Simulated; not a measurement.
# C₇H₁₀F₂OTi: a spread of methods and bases, part 2 of 2

Gaussian basis; the settings change from run to run. The steps go on from the part before.

### 5 wB97/STO-3G

Set apart from the defaults: the search for lower states set to light.

The input, in.yaml:

```yaml
crystal:
  periodic: [false, false, false]
  atoms:
    - {symbol: C, position_ang: [0.067427, 2.036291, -1.746346]}
    - {symbol: C, position_ang: [-0.156386, 1.960439, -0.245588]}
    - {symbol: C, position_ang: [-0.572545, 0.612743, 0.250554]}
    - {symbol: C, position_ang: [-1.147511, -0.440223, -0.495906]}
    - {symbol: C, position_ang: [-1.347867, -1.544787, 0.361164]}
    - {symbol: C, position_ang: [-0.904843, -1.180008, 1.647879]}
    - {symbol: C, position_ang: [-0.419271, 0.139011, 1.577311]}
    - {symbol: Ti, position_ang: [0.969804, -1.192206, 0.207292]}
    - {symbol: O, position_ang: [1.378489, -2.713065, 1.118020]}
    - {symbol: F, position_ang: [2.291323, -0.044954, 0.551660]}
    - {symbol: F, position_ang: [1.252487, -1.581524, -1.507893]}
    - {symbol: H, position_ang: [-0.847810, 1.816126, -2.300631]}
    - {symbol: H, position_ang: [0.834455, 1.328815, -2.069971]}
    - {symbol: H, position_ang: [0.391959, 3.037682, -2.033877]}
    - {symbol: H, position_ang: [0.754238, 2.257572, 0.282578]}
    - {symbol: H, position_ang: [-0.926204, 2.684061, 0.048227]}
    - {symbol: H, position_ang: [-1.336864, -0.430540, -1.558462]}
    - {symbol: H, position_ang: [-1.720459, -2.515705, 0.069473]}
    - {symbol: H, position_ang: [-0.862902, -1.827996, 2.509570]}
    - {symbol: H, position_ang: [0.051955, 0.686123, 2.381488]}
    - {symbol: H, position_ang: [2.250525, -3.087845, 0.953449]}
basis:
  gaussian: {orbitals: STO-3G}
hamiltonian: {xc: {name: wB97}}
scf: {lower_state_search: light}
output: {forces: true}
```

Started as:

```
$ dft run in.yaml --threads 4 --pin off --events-out ev --progress --plain --max-ram 66560MiB --backend cpu
```

What it wrote, cut to the lines that bear on the results:

```text
Functional definition: wB97
  name "wB97"
  cite "Chai & Head-Gordon, J. Chem. Phys. 128, 084106 (2008) doi:10.1063/1.2834918"
  cite "Becke, J. Chem. Phys. 107, 8554 (1997) doi:10.1063/1.475007"
[...]
  # The coefficients of nought are those of the uniform gas.
[...]
      + integral(e_c_pw_opposite_spin*poly(b97_u_opposite, 1, cos1, cos2, cos3, cos4))
1107 factors; integrals over basis functions are off by at most 7.9e-5 eV
442 factors; integrals over basis functions are off by at most 1.8e-6 eV
[...]
mean field -37593.34617263 eV, -1381.5299901590 hartree, gradient 7.4e-5 eV, S^2 0.000000; 0 other end points of the search recorded, 0 dependent functions left out
[...]
reference -37593.34616388 eV, -1381.5299898372 hartree; 50, 50 occupied and 28, 28 virtual orbitals, 1107 factors
Total energy: -37593.34616388 eV, -1381.5299898372 hartree
[...]
Atom 11 at    -0.847810     1.816126    -2.300631 Å, force    -0.221770    -0.080994    -0.050852 eV/Å
Atom 12 at     0.834455     1.328815    -2.069971 Å, force     0.181299    -0.194127    -0.024602 eV/Å
Atom 13 at     0.391959     3.037682    -2.033877 Å, force     0.100300     0.268821    -0.030086 eV/Å
Atom 14 at     0.754238     2.257572     0.282578 Å, force     0.309635     0.104678     0.106559 eV/Å
Atom 15 at    -0.926204     2.684061     0.048227 Å, force    -0.196406     0.256030    -0.013670 eV/Å
Atom 16 at    -1.336864    -0.430540    -1.558462 Å, force    -0.253480     0.082717    -0.498089 eV/Å
Atom 17 at    -1.720459    -2.515705     0.069473 Å, force    -0.332865    -0.409660    -0.109497 eV/Å
Atom 18 at    -0.862902    -1.827996     2.509570 Å, force    -0.115325    -0.294826     0.504322 eV/Å
Atom 19 at     0.051955     0.686123     2.381488 Å, force     0.058767     0.309313     0.414177 eV/Å
Atom 20 at     2.250525    -3.087845     0.953449 Å, force     2.395556    -1.059264    -0.427304 eV/Å
Dipole moment:     0.082612     0.044633    -0.038729 e Å
```

It took 6 s on 4 threads of AMD EPYC 7R13, shared host; peak memory 0.33 GiB.

Largest force 3.110 eV/Å, dipole 0.49 D.

### 6 r2SCANh/ANO-RCC-VTZP

This run has D3(BJ) dispersion.

in.yaml, as its differences from that of step 5:

```diff
@@ -25,5 +25,3 @@
 basis:
-  gaussian: {orbitals: STO-3G}
-hamiltonian: {xc: {name: wB97}}
-scf: {lower_state_search: light}
-output: {forces: true}
+  gaussian: {orbitals: ANO-RCC-VTZP}
+hamiltonian: {xc: {name: r2SCANh}, dispersion: d3bj}
```

Started as:

```
$ dft run in.yaml --threads 4 --pin off --events-out ev --progress --plain --max-ram 66560MiB --backend cuda --devices 0, --max-vram 37GiB
```

What it wrote, cut to the lines that bear on the results:

```text
Warning: the engine holds no damping parameters fitted to this dispersion correction and functional, so the run takes those fitted to r2scanh beside the three-body term, which d3bj leaves out (hamiltonian.dispersion, under Limitations)
Functional definition: r2SCANh
  name "r2SCANh"
  cite "Bursch, Neugebauer, Ehlert & Grimme, J. Chem. Phys. 156, 134105 (2022) doi:10.1063/5.0086040"
  cite "Furness, Kaplan, Ning, Perdew & Sun, J. Phys. Chem. Lett. 11, 8208 (2020) doi:10.1021/acs.jpclett.0c02405"
  cite "Furness, Kaplan, Ning, Perdew & Sun, J. Phys. Chem. Lett. 11, 9248 (2020) doi:10.1021/acs.jpclett.0c03077"
  parent r2scan
[...]
3223 factors; their error is unknown
[...]
mean field -38150.08099896 eV, -1401.9896176582 hartree, gradient 4.9e-5 eV, S^2 0.000000; 0 other end points of the search recorded, 0 dependent functions left out
reference -38150.08102824 eV, -1401.9896187342 hartree; 50, 50 occupied and 449, 449 virtual orbitals, 3223 factors
Total energy: -38150.28669041 eV, -1401.9971766793 hartree
Relativity: scalar
```

Wall time 12 s (1 × H100 (card shared with other runs) with 4 threads of AMD EPYC 7R13, shared host); peak host memory 1.6 GiB.

### 7 PBE0/cc-pVTZ-DK

This run has high accuracy.

in.yaml, as its differences from that of step 6:

```diff
@@ -25,3 +25,5 @@
 basis:
-  gaussian: {orbitals: ANO-RCC-VTZP}
-hamiltonian: {xc: {name: r2SCANh}, dispersion: d3bj}
+  gaussian: {orbitals: cc-pVTZ-DK}
+hamiltonian: {xc: {name: PBE0}}
+accuracy: high
+output: {forces: true}
```

Launched as before.

What it wrote, cut to the lines that bear on the results:

```text
Functional definition: PBE0
  name "PBE0"
  cite "Adamo & Barone, J. Chem. Phys. 110, 6158 (1999) doi:10.1063/1.478522"
  cite "Perdew, Burke & Ernzerhof, Phys. Rev. Lett. 77, 3865 (1996) doi:10.1103/PhysRevLett.77.3865"
  parent pbe
[...]
9358 factors; integrals over basis functions are off by at most 3.0e-8 eV
[...]
mean field -38136.40993315 eV, -1401.4872152563 hartree, gradient 5.5e-8 eV, S^2 0.000000; 0 other end points of the search recorded, 0 dependent functions left out
[...]
reference -38136.40993918 eV, -1401.4872154778 hartree; 50, 50 occupied and 458, 458 virtual orbitals, 9358 factors
Total energy: -38136.40993918 eV, -1401.4872154778 hartree
Relativity: scalar
Atom 0 at     0.067427     2.036291    -1.746346 Å, force     0.009324     0.022806    -0.040958 eV/Å
Atom 1 at    -0.156386     1.960439    -0.245588 Å, force    -0.001965     0.045414     0.023074 eV/Å
[...]
Atom 11 at    -0.847810     1.816126    -2.300631 Å, force     0.018766     0.008789     0.006831 eV/Å
Atom 12 at     0.834455     1.328815    -2.069971 Å, force    -0.015927     0.019440     0.001425 eV/Å
Atom 13 at     0.391959     3.037682    -2.033877 Å, force    -0.007630    -0.019367     0.001983 eV/Å
Atom 14 at     0.754238     2.257572     0.282578 Å, force    -0.021052    -0.001938    -0.015520 eV/Å
Atom 15 at    -0.926204     2.684061     0.048227 Å, force     0.018853    -0.010230    -0.009179 eV/Å
Atom 16 at    -1.336864    -0.430540    -1.558462 Å, force    -0.000034     0.000331     0.027059 eV/Å
Atom 17 at    -1.720459    -2.515705     0.069473 Å, force     0.001102     0.024320     0.008222 eV/Å
Atom 18 at    -0.862902    -1.827996     2.509570 Å, force    -0.004421     0.017057    -0.019277 eV/Å
Atom 19 at     0.051955     0.686123     2.381488 Å, force    -0.015559    -0.012215    -0.016859 eV/Å
Atom 20 at     2.250525    -3.087845     0.953449 Å, force    -0.053451     0.027165     0.007537 eV/Å
Dipole moment:    -0.356542     0.136478     0.148850 e Å
```

Wall time 25 s (1 × H100 (card shared with other runs) with 4 threads of AMD EPYC 7R13, shared host); peak host memory 2.6 GiB.

Largest force 0.082 eV/Å, dipole 1.97 D.

### 8 B2PLYP/def2-TZVPD

Options: relativity set to scalar.

in.yaml, as its differences from that of step 7:

```diff
@@ -25,5 +25,3 @@
 basis:
-  gaussian: {orbitals: cc-pVTZ-DK}
-hamiltonian: {xc: {name: PBE0}}
-accuracy: high
-output: {forces: true}
+  gaussian: {orbitals: def2-TZVPD}
+hamiltonian: {xc: {name: B2PLYP}, pseudopotentials: {relativity: scalar}}
```

The command is unchanged.

What it wrote, cut to the lines that bear on the results:

```text
Functional definition: B2PLYP
  name "B2PLYP"
  cite "Grimme, J. Chem. Phys. 124, 034108 (2006) doi:10.1063/1.2148954"
  cite "Becke, Phys. Rev. A 38, 3098 (1988) doi:10.1103/PhysRevA.38.3098"
  cite "Lee, Yang & Parr, Phys. Rev. B 37, 785 (1988) doi:10.1103/PhysRevB.37.785"
[...]
3585 factors; integrals over basis functions are off by at most 1.2e-3 eV
[...]
mean field -38103.22406254 eV, -1400.2676570055 hartree, gradient 5.9e-6 eV, S^2 0.000000; 0 other end points of the search recorded, 0 dependent functions left out
15 core orbitals not correlated: weight in the atoms' cores, before any rotation towards them, 1.000 or more for the frozen orbitals, at most 0.000 for the correlated occupied ones
reference -38103.22431530 eV, -1400.2676662943 hartree; 35, 35 occupied and 467, 467 virtual orbitals, 3585 factors
second order -77.11016795 eV of doubles, -0.00000000 eV of singles
Total energy: -38124.04406065 eV, -1401.0327778237 hartree
Relativity: scalar
```

Wall time 8 s (1 × H100 (card shared with other runs) with 4 threads of AMD EPYC 7R13, shared host); peak host memory 4 GiB.

### 9 B97M-V/aug-cc-pVDZ

Options: charge +1, multiplicity 2, relativity set to scalar, the search for lower states set to full.

in.yaml, as its differences from that of step 8:

```diff
@@ -25,3 +25,7 @@
 basis:
-  gaussian: {orbitals: def2-TZVPD}
-hamiltonian: {xc: {name: B2PLYP}, pseudopotentials: {relativity: scalar}}
+  gaussian: {orbitals: aug-cc-pVDZ}
+total_charge: 1
+magnetization: {spin_polarized: true, initial_magnetization: 1}
+hamiltonian: {xc: {name: B97M-V}, pseudopotentials: {relativity: scalar}}
+scf: {lower_state_search: full}
+output: {forces: true}
```

The command is unchanged.

What it wrote, cut to the lines that bear on the results:

```text
Functional definition: B97M-V
  name "B97M-V"
  cite "Mardirossian & Head-Gordon, J. Chem. Phys. 142, 074111 (2015) doi:10.1063/1.4907719"
  cite "Becke, J. Chem. Phys. 107, 8554 (1997) doi:10.1063/1.475007"
  cite "Vydrov & Van Voorhis, J. Chem. Phys. 133, 244103 (2010) doi:10.1063/1.3521275"
  # Of w^i u^j: cxij and so on, Table III.
[...]
  gx(w, u) = cx00 + cx01*u + cx02*u^2 + (cx10 + cx11*u)*w
  gss(w, u) = css00 + css02*u^2 + css10*w + (css32*w^3 + css42*w^4)*u^2
  gos(w, u) = cos00 + cos01*u + cos03*u^3 + cos10*w + cos32*w^3*u^2
[...]
      + integral(e_c_pw_mod_opposite_spin*gos(b97_w_opposite, b97_u_opposite)) + vv10(b, c)
3321 factors; their error is unknown
[...]
mean field -38119.70034886 eV, -1400.8731493598 hartree, gradient 9.3e-6 eV, S^2 0.757714; 14 other end points of the search recorded, 0 dependent functions left out
[...]
Atom 11 at    -0.847810     1.816126    -2.300631 Å, force    -0.007734     0.044741    -0.059368 eV/Å
Atom 12 at     0.834455     1.328815    -2.069971 Å, force     0.059484    -0.016138     0.012221 eV/Å
Atom 13 at     0.391959     3.037682    -2.033877 Å, force    -0.027006    -0.034325     0.064098 eV/Å
Atom 14 at     0.754238     2.257572     0.282578 Å, force    -0.051287     0.066075     0.291522 eV/Å
Atom 15 at    -0.926204     2.684061     0.048227 Å, force    -0.144419     0.108718     0.216117 eV/Å
Atom 16 at    -1.336864    -0.430540    -1.558462 Å, force    -0.053639    -0.001249    -0.049225 eV/Å
Atom 17 at    -1.720459    -2.515705     0.069473 Å, force    -0.102134    -0.052637    -0.032676 eV/Å
Atom 18 at    -0.862902    -1.827996     2.509570 Å, force    -0.102185    -0.020597     0.129068 eV/Å
Atom 19 at     0.051955     0.686123     2.381488 Å, force    -0.015079     0.024847     0.047553 eV/Å
Atom 20 at     2.250525    -3.087845     0.953449 Å, force     0.167983    -0.383220     0.170114 eV/Å
Dipole moment:    -0.831125     0.186131     0.392634 e Å
```

It took 61 s on 1 × H100 (card shared with other runs) with 4 threads of AMD EPYC 7R13, shared host; peak host memory 1.6 GiB.

Largest force 2.443 eV/Å, ⟨S²⟩ 0.758.

### 10 The runs in one table

```
                 level  charge  multiplicity  geometry  functions  energy (eV)   time
 rPW86-PBE/def2-mTZVPP       0             1    shaken        288   -38069.792  3.4 s
      B97/ANO-RCC-VTZP       0             1   relaxed        499   -38151.608   22 s
rPW86-PBE/x2c-TZVPPall      -1             2    shaken        514   -38204.188   23 s
           wB97/STO-3G       0             1   relaxed         78   -37593.346    6 s
  r2SCANh/ANO-RCC-VTZP       0             1   relaxed        499   -38150.287   12 s
       PBE0/cc-pVTZ-DK       0             1   relaxed        508   -38136.410   25 s
     B2PLYP/def2-TZVPD       0             1   relaxed        517   -38124.044    8 s
    B97M-V/aug-cc-pVDZ       1             2   relaxed        379   -38119.701   61 s
```

### 11 What came out

This closing draws on all 2 parts.

| quantity | value |
| --- | --- |
| runs | 8 |
| quickest | rPW86-PBE/def2-mTZVPP, 3.4 s |
| slowest | B97M-V/aug-cc-pVDZ, 61 s |
| spread of total energies, same state and geometry | 558.3 eV |
| dipole, same state and geometry | 0.49 to 2.08 D |

B97M-V/aug-cc-pVDZ took 18 times as long as rPW86-PBE/def2-mTZVPP. The jobs differ in tasks and options as well as level. The totals spread over 558 eV; they can't be compared across methods or bases. Some of these runs are scalar-relativistic and others not, which shifts the totals of all-electron atoms past neon by eV; core potentials, where a basis has them, take the core out of the total altogether. At the PBE0-D4/def2-TZVP geometry and in the same state, runs without warnings or point charges leave forces up to 3.11 eV/Å (wB97/STO-3G), against 21.7 eV/Å where the atoms were moved. At that geometry and state the dipole changes by 327 % between the lowest and highest value.
